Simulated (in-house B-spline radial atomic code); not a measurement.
**Rb⁴⁺: density, ELF and screening along the radius**

Aim: the shell structure of Rb⁴⁺ in the radial density, the electron localisation function and the screened nuclear charge, under several settings.

Program: in-house B-spline radial atomic code version 1. Level of theory: several methods, spin-polarised, as named in each step; spherical all-electron atom at the radial basis limit. These are calculated values, not measurements, unless marked.

### Step 1. What is computed

- element: rubidium (Z = 37)
- charge: +4
- electrons: 33
- configuration: [Ar] 3d10 4s2 4p3
- nucleus: point (non-relativistic runs) or finite (X2C runs)

The outer shells:

[Ar] 3d10 4s2 4p3
```
[Ar] core
3d [↑↓][↑↓][↑↓][↑↓][↑↓]
4s [↑↓]
4p [↑ ][↑ ][↑ ]
```

Where spins are not typed, each open shell is filled with up spins first.

### Step 2. CAM-B3LYP, X2C, [Ar] 3d10 4s2 4p3

Settings of the run:

```ini
Z = 37
electrons = 33.0
configuration = [Ar] 3d10 4s2 4p3
hamiltonian = x2c
method = camb3lyp
spin_polarised = True
nucleus = fermi
rms_radius = 4.2036
mass_number = 85
atomic_mass = 84.91178973604
speed_of_light = 137.035999084
```

Started as:

```console
$ python run_scf.py task.json out
```

The settings of every run stand in task.json; they run in order.

The program writes no log. Results of the run, from its result record (rounded, main fields):

```text
status: converged
scf [iteration, energy, orbital gradient]:
  - [1, -2974.35532581, 0.403]
  - [2, -2975.83098974, 0.242]
  - [3, -2976.66536972, 0.0289]
  - [4, -2976.68406469, 0.00785]
  - [5, -2976.6845474, 0.00305]
  - [6, -2976.68469541, 0.00083]
  - [7, -2976.68470314, 3.38e-05]
  - [8, -2976.68470316, 1.8e-06]
  - [9, -2976.68470316, 1.82e-07]
energy [hartree]: {"total": -2976.68470315, "kinetic": 3061.43690535, "nuclear": -7124.91211669, "coulomb": 1187.06779714, "exact_exchange": -21.4586820196, "xc": -78.8186069484}
orbitals [hartree, bohr; first row names the columns]:
  - ["name", "occ", "eps", "<r>", "<r^2>", "<1/r>", "r_max"]
  - ["1s up", 1.0, -555.85784, 0.039849, 0.002151, 38.865, 0.025772]
  - ["1s down", 1.0, -555.84235, 0.039848, 0.0021509, 38.865, 0.025772]
  - ["2s up", 1.0, -76.487316, 0.17741, 0.037175, 8.6096, 0.14945]
  - ["2s down", 1.0, -76.47821, 0.1774, 0.03717, 8.6096, 0.14946]
  - ["2p up", 3.0, -68.024615, 0.15491, 0.029371, 8.2594, 0.11941]
  - ["2p down", 3.0, -68.008664, 0.15492, 0.029374, 8.2586, 0.11943]
  - ["3s up", 1.0, -13.260488, 0.50958, 0.29836, 2.8449, 0.45054]
  - ["3s down", 1.0, -13.238408, 0.50942, 0.29803, 2.8443, 0.45073]
  - ["3p up", 3.0, -10.52636, 0.51761, 0.31312, 2.665, 0.44604]
  - ["3p down", 3.0, -10.499608, 0.51754, 0.31284, 2.664, 0.44637]
  - ["3d up", 5.0, -5.9918841, 0.52323, 0.33469, 2.3955, 0.39269]
  - ["3d down", 5.0, -5.9685438, 0.52123, 0.33136, 2.4007, 0.39268]
  - ["4s up", 1.0, -3.1138073, 1.3633, 2.0952, 0.98574, 1.2249]
  - ["4s down", 1.0, -2.9240144, 1.3653, 2.1078, 0.98832, 1.217]
  - ["4p up", 3.0, -2.4043009, 1.5114, 2.5894, 0.87463, 1.3418]
sum_r [bohr^k]: {"-1": 194.7586, "1": 17.97359, "2": 18.03058}
radius_at_0.001 [bohr]: 3.025
radius_enclosing_fraction [bohr]: {"0.5": 0.4156, "0.9": 1.261, "0.99": 2.282}
slater [hartree]:
  F0(4s up,4s up): 0.65943
  F0(4s up,4s down): 0.65903
  F0(4s up,4p up): 0.62432
  G1(4s up,4p up): 0.42558
  F0(4s down,4s down): 0.65862
  F0(4s down,4p up): 0.62389
  F0(4p up,4p up): 0.5951
  F2(4p up,4p up): 0.31749
```

It took 0.56 s on 1 thread, shared host.

radius_at_0.001 is where the density falls to 0.001 electrons per bohr³.

Fields along the radius, from the same record (one point in 2):

| r (bohr) | 4πr²n (1/bohr) | ELF | screened charge r·V (e) | reduced gradient s | 4πr²(n↑−n↓) |
| --- | --- | --- | --- | --- | --- |
| 0.00565 | 11.76 | 0.9994 | 35.92 | 0.5403 | -0.00005 |
| 0.00835 | 19.77 | 0.9988 | 35.42 | 0.5262 | 0.0002852 |
| 0.0123 | 30.33 | 0.9972 | 34.72 | 0.5433 | 0.001892 |
| 0.0182 | 41.04 | 0.9904 | 33.75 | 0.5957 | 0.008098 |
| 0.0270 | 46.29 | 0.9457 | 32.45 | 0.6860 | 0.02840 |
| 0.0399 | 42.54 | 0.6610 | 30.76 | 0.7575 | 0.08113 |
| 0.0590 | 38.03 | 0.3008 | 28.59 | 0.5594 | 0.1793 |
| 0.0872 | 46.46 | 0.5147 | 25.81 | 0.2897 | 0.2599 |
| 0.129 | 55.49 | 0.7820 | 22.45 | 0.4066 | 0.1540 |
| 0.191 | 41.23 | 0.5257 | 18.77 | 0.6138 | -0.01775 |
| 0.282 | 31.98 | 0.2996 | 14.83 | 0.2892 | 0.3431 |
| 0.417 | 39.23 | 0.7385 | 10.78 | 0.3030 | 0.5744 |
| 0.616 | 24.63 | 0.6884 | 7.663 | 0.6595 | -0.02001 |
| 0.911 | 8.248 | 0.2120 | 5.806 | 0.8356 | 1.118 |
| 1.35 | 4.939 | 0.6965 | 4.629 | 0.6416 | 2.611 |
| 1.99 | 1.798 | 0.7991 | 4.099 | 1.546 | 1.218 |
| 2.94 | 0.1480 | 0.1874 | 4.004 | 5.314 | 0.1154 |
| 4.35 | 0.001538 | 0.0007989 | 4.000 | 33.84 | 0.001354 |

### Step 3. M06-2X, X2C, [Ar] 3d10 4s2 4p3

The settings differ from step 2 so:

```diff
@@ -4,3 +4,3 @@
 hamiltonian = x2c
-method = camb3lyp
+method = m062x
 spin_polarised = True
```

Main fields:

```text
status: converged
warnings: ["states collapsed into the nucleus by a negative tau potential were left out of the aufbau"]
iterations: 22
energy [hartree]: {"total": -2976.73019512, "kinetic": 3061.45619549, "nuclear": -7125.73982463, "coulomb": 1187.92476883, "exact_exchange": -53.1302657379, "xc": -47.2410690739}
orbitals [hartree, bohr; first row names the columns]:
  - ["name", "occ", "eps", "<r>"]
  - ["1s up", 1.0, -558.64804, 0.039877]
  - ["1s down", 1.0, -558.62528, 0.039876]
  - ["2s up", 1.0, -77.369182, 0.17771]
  - ["2s down", 1.0, -77.354969, 0.1777]
  - ["2p up", 3.0, -68.898237, 0.15495]
  - ["2p down", 3.0, -68.876181, 0.15497]
  - ["3s up", 1.0, -13.550462, 0.51021]
  - ["3s down", 1.0, -13.524104, 0.50987]
  - ["3p up", 3.0, -10.809692, 0.51687]
  - ["3p down", 3.0, -10.775021, 0.51682]
  - ["3d up", 5.0, -6.1872003, 0.52141]
  - ["3d down", 5.0, -6.1664801, 0.51815]
  - ["4s up", 1.0, -3.1478176, 1.3655]
  - ["4s down", 1.0, -2.845102, 1.3897]
  - ["4p up", 3.0, -2.4135954, 1.5097]
sum_r [bohr^k]: {"-1": 194.7804, "1": 17.96815, "2": 18.04177}
```

Run time: 0.57 s. Hardware: 1 thread, shared host.

Meta-GGA runs start from a PBE run whose iterations are not counted.

The record's radial tables, every 4th point:

| r (bohr) | 4πr²n (1/bohr) | ELF | screened charge r·V (e) | reduced gradient s | 4πr²(n↑−n↓) |
| --- | --- | --- | --- | --- | --- |
| 0.00564 | 11.73 | 0.9994 | 35.92 | 0.5415 | 0.0001325 |
| 0.0123 | 30.29 | 0.9972 | 34.72 | 0.5439 | 0.002383 |
| 0.0270 | 46.24 | 0.9451 | 32.45 | 0.6864 | 0.02883 |
| 0.0589 | 38.11 | 0.3026 | 28.59 | 0.5600 | 0.1789 |
| 0.129 | 55.42 | 0.7808 | 22.45 | 0.4079 | 0.1507 |
| 0.282 | 32.17 | 0.3023 | 14.82 | 0.2898 | 0.3231 |
| 0.615 | 24.71 | 0.6923 | 7.668 | 0.6535 | -0.01958 |
| 1.34 | 4.954 | 0.6837 | 4.649 | 0.6413 | 2.640 |
| 2.94 | 0.1463 | 0.1851 | 4.004 | 5.382 | 0.1066 |

### Step 4. r2SCAN, X2C, [Ne] 3s2 3p5 3d10 4s2 4p3 5p1

The settings differ from step 3 so:

```diff
@@ -2,5 +2,5 @@
 electrons = 33.0
-configuration = [Ar] 3d10 4s2 4p3
+configuration = [Ne] 3s2 3p5 3d10 4s2 4p3 5p1
 hamiltonian = x2c
-method = m062x
+method = r2scan
 spin_polarised = True
```

Main fields:

```text
status: converged
iterations: 8
energy [hartree]: {"total": -2966.7161373, "kinetic": 3051.2233022, "nuclear": -7077.27501337, "coulomb": 1157.91279719, "xc": -98.5772233198}
orbitals [hartree, bohr; first row names the columns]:
  - ["name", "occ", "eps", "<r>"]
  - ["1s up", 1.0, -556.40754, 0.039859]
  - ["1s down", 1.0, -556.33147, 0.039855]
  - ["2s up", 1.0, -77.333528, 0.17726]
  - ["2s down", 1.0, -77.316584, 0.17725]
  - ["2p up", 3.0, -68.866135, 0.15481]
  - ["2p down", 3.0, -68.80577, 0.15487]
  - ["3s up", 1.0, -14.056456, 0.50431]
  - ["3s down", 1.0, -13.930539, 0.50508]
  - ["3p up", 3.0, -11.290152, 0.51092]
  - ["3p down", 2.0, -11.160204, 0.5116]
  - ["3d up", 5.0, -6.7267113, 0.50994]
  - ["3d down", 5.0, -6.6107345, 0.50897]
  - ["4s up", 1.0, -3.3858942, 1.3015]
  - ["4s down", 1.0, -3.159013, 1.3079]
  - ["4p up", 3.0, -2.6517162, 1.4242]
  - ["5p up", 1.0, -1.0466351, 3.2024]
sum_r [bohr^k]: {"-1": 193.4717, "1": 20.10767, "2": 27.61822}
```

Run time: 0.24 s. Hardware: 1 thread, shared host.

The record's radial tables, every 4th point:

| r (bohr) | 4πr²n (1/bohr) | ELF | screened charge r·V (e) | reduced gradient s | 4πr²(n↑−n↓) |
| --- | --- | --- | --- | --- | --- |
| 0.00684 | 15.31 | 0.9992 | 35.70 | 0.5291 | 0.001494 |
| 0.0159 | 37.66 | 0.9942 | 34.14 | 0.5734 | 0.02245 |
| 0.0371 | 43.64 | 0.7504 | 31.16 | 0.7579 | 0.2649 |
| 0.0865 | 45.73 | 0.5016 | 25.98 | 0.2890 | 1.040 |
| 0.202 | 38.78 | 0.4516 | 18.44 | 0.6095 | -0.01287 |
| 0.470 | 35.95 | 0.7547 | 10.13 | 0.4144 | 2.820 |
| 1.09 | 6.389 | 0.3786 | 5.657 | 0.5642 | 2.662 |
| 2.55 | 0.6533 | 0.04986 | 4.215 | 1.247 | 0.5759 |
| 5.94 | 0.01494 | 0.02730 | 4.001 | 10.81 | 0.01494 |

### Step 5. r2SCAN, non-rel., [Ar] 3d10 4s2 4p2 5p1

Settings of the run:

```ini
Z = 37
electrons = 33.0
configuration = [Ar] 3d10 4s2 4p2 5p1
hamiltonian = nr
method = r2scan
spin_polarised = True
```

Main fields:

```text
status: converged
iterations: 8
energy [hartree]: {"total": -2934.17373714, "kinetic": 2932.70052435, "nuclear": -6933.44603594, "coulomb": 1164.29260341, "xc": -97.7208289639}
orbitals [hartree, bohr; first row names the columns]:
  - ["name", "occ", "eps", "<r>"]
  - ["1s up", 1.0, -545.42564, 0.041296]
  - ["1s down", 1.0, -545.41043, 0.041295]
  - ["2s up", 1.0, -74.193041, 0.18206]
  - ["2s down", 1.0, -74.19002, 0.18206]
  - ["2p up", 3.0, -67.494806, 0.1569]
  - ["2p down", 3.0, -67.483087, 0.15691]
  - ["3s up", 1.0, -13.022495, 0.51971]
  - ["3s down", 1.0, -13.010093, 0.51973]
  - ["3p up", 3.0, -10.577374, 0.52172]
  - ["3p down", 3.0, -10.56127, 0.52148]
  - ["3d up", 5.0, -6.1946759, 0.52063]
  - ["3d down", 5.0, -6.1743223, 0.51884]
  - ["4s up", 1.0, -3.1442769, 1.3603]
  - ["4s down", 1.0, -2.9878744, 1.3641]
  - ["4p up", 2.0, -2.4906693, 1.4822]
  - ["5p up", 1.0, -1.0201924, 3.2901]
sum_r [bohr^k]: {"-1": 187.3904, "1": 19.73334, "2": 27.24239}
```

Run time: 0.16 s. Hardware: 1 thread, shared host.

The record's radial tables, every 4th point:

| r (bohr) | 4πr²n (1/bohr) | ELF | screened charge r·V (e) | reduced gradient s | 4πr²(n↑−n↓) |
| --- | --- | --- | --- | --- | --- |
| 0.00689 | 12.58 | 0.9991 | 35.73 | 0.4316 | 0.0001516 |
| 0.0161 | 34.95 | 0.9945 | 34.16 | 0.5327 | 0.003755 |
| 0.0376 | 43.63 | 0.7719 | 31.14 | 0.7394 | 0.05085 |
| 0.0877 | 45.36 | 0.4912 | 25.88 | 0.2906 | 0.2049 |
| 0.205 | 38.52 | 0.4461 | 18.21 | 0.6083 | -0.006929 |
| 0.478 | 37.13 | 0.7783 | 9.719 | 0.4013 | 0.2978 |
| 1.12 | 5.386 | 0.2880 | 5.466 | 0.6762 | 1.693 |
| 2.61 | 0.5830 | 0.04248 | 4.217 | 1.104 | 0.4960 |
| 6.10 | 0.01419 | 0.02643 | 4.000 | 11.02 | 0.01419 |

### Step 6. LDA (VWN5), X2C, [Ne] 3s2 3p5 3d10 4s2 4p3 4f1

Settings of the run:

```ini
Z = 37
electrons = 33.0
configuration = [Ne] 3s2 3p5 3d10 4s2 4p3 4f1
hamiltonian = x2c
method = lda,vwn
spin_polarised = True
nucleus = fermi
rms_radius = 4.2036
mass_number = 85
atomic_mass = 84.91178973604
speed_of_light = 137.035999084
```

Main fields:

```text
status: converged
iterations: 9
energy [hartree]: {"total": -2962.63982805, "kinetic": 3045.94370531, "nuclear": -7072.39746821, "coulomb": 1158.5299128, "xc": -94.7159779449}
orbitals [hartree, bohr; first row names the columns]:
  - ["name", "occ", "eps", "<r>"]
  - ["1s up", 1.0, -554.12733, 0.039902]
  - ["1s down", 1.0, -554.07384, 0.0399]
  - ["2s up", 1.0, -76.644175, 0.17767]
  - ["2s down", 1.0, -76.604843, 0.17765]
  - ["2p up", 3.0, -68.395381, 0.15492]
  - ["2p down", 3.0, -68.342114, 0.15492]
  - ["3s up", 1.0, -13.724165, 0.50662]
  - ["3s down", 1.0, -13.631202, 0.50669]
  - ["3p up", 3.0, -11.060041, 0.51233]
  - ["3p down", 2.0, -10.965283, 0.51231]
  - ["3d up", 5.0, -6.6301873, 0.50977]
  - ["3d down", 5.0, -6.5404567, 0.50884]
  - ["4s up", 1.0, -3.2885774, 1.3022]
  - ["4s down", 1.0, -3.1349807, 1.3041]
  - ["4p up", 3.0, -2.5857947, 1.4309]
  - ["4f up", 1.0, -0.77512929, 2.811]
sum_r [bohr^k]: {"-1": 193.333, "1": 19.74271, "2": 25.4177}
```

Run time: 0.16 s. Hardware: 1 thread, shared host.

The record's radial tables, every 4th point:

| r (bohr) | 4πr²n (1/bohr) | ELF | screened charge r·V (e) | reduced gradient s | 4πr²(n↑−n↓) |
| --- | --- | --- | --- | --- | --- |
| 0.00661 | 14.58 | 0.9992 | 35.75 | 0.5308 | 0.0005712 |
| 0.0152 | 36.34 | 0.9950 | 34.26 | 0.5669 | 0.01719 |
| 0.0351 | 44.45 | 0.8058 | 31.41 | 0.7489 | 0.2218 |
| 0.0809 | 43.40 | 0.4305 | 26.49 | 0.3095 | 0.9724 |
| 0.187 | 42.70 | 0.5635 | 19.17 | 0.5997 | -0.01600 |
| 0.430 | 37.57 | 0.7321 | 10.91 | 0.3429 | 2.950 |
| 0.991 | 7.029 | 0.2326 | 5.941 | 0.6539 | 2.154 |
| 2.28 | 1.080 | 0.1058 | 4.213 | 1.684 | 0.8873 |
| 5.26 | 0.03821 | 0.002313 | 4.003 | 5.760 | 0.03821 |

### Step 7. Results

| run | total energy (hartree) | highest level (eV) | radius holding 50 / 90 / 99 % (bohr) | radius at n = 0.001 (bohr) | ELF minima on the full grid (bohr) |
| --- | --- | --- | --- | --- | --- |
| CAM-B3LYP, X2C, [Ar] 3d10 4s2 4p3 | -2976.6847 | -65.424 | 0.416 / 1.26 / 2.28 | 3.02 | 0.059, 0.23, 0.91 |
| M06-2X, X2C, [Ar] 3d10 4s2 4p3 | -2976.7302 | -65.677 | 0.415 / 1.26 / 2.28 | 3.02 | 0.059, 0.23, 0.91 |
| r2SCAN, X2C, [Ne] 3s2 3p5 3d10 4s2 4p3 5p1 | -2966.7161 | -28.480 | 0.418 / 1.38 / 3.61 | 4.20 | 0.057, 0.25, 0.89, 2.5 |
| r2SCAN, non-rel., [Ar] 3d10 4s2 4p2 5p1 | -2934.1737 | -27.761 | 0.418 / 1.31 / 3.71 | 4.26 | 0.071, 0.25, 0.90, 2.6 |
| LDA (VWN5), X2C, [Ne] 3s2 3p5 3d10 4s2 4p3 4f1 | -2962.6398 | -21.092 | 0.418 / 1.38 / 3.21 | 3.87 | 0.066, 0.23, 0.99 |

In the first run ELF has 3 minima on the grid, which mark the borders between shells. On the record's full grid the screened charge (r times the electrostatic potential) falls from 36.9 near the nucleus to 4.00 at 5.3 bohr; far out it tends to the net charge, 4. The radius that holds 99 % of the electrons runs from 2.28 bohr (CAM-B3LYP, X2C, [Ar] 3d10 4s2 4p3) to 3.71 bohr (r2SCAN, non-rel., [Ar] 3d10 4s2 4p2 5p1). The grid is coarse (about 22 % a step), so the places of minima are rough. For X2C runs ELF uses the non-relativistic kinetic energy density, and the fields carry no picture-change correction.
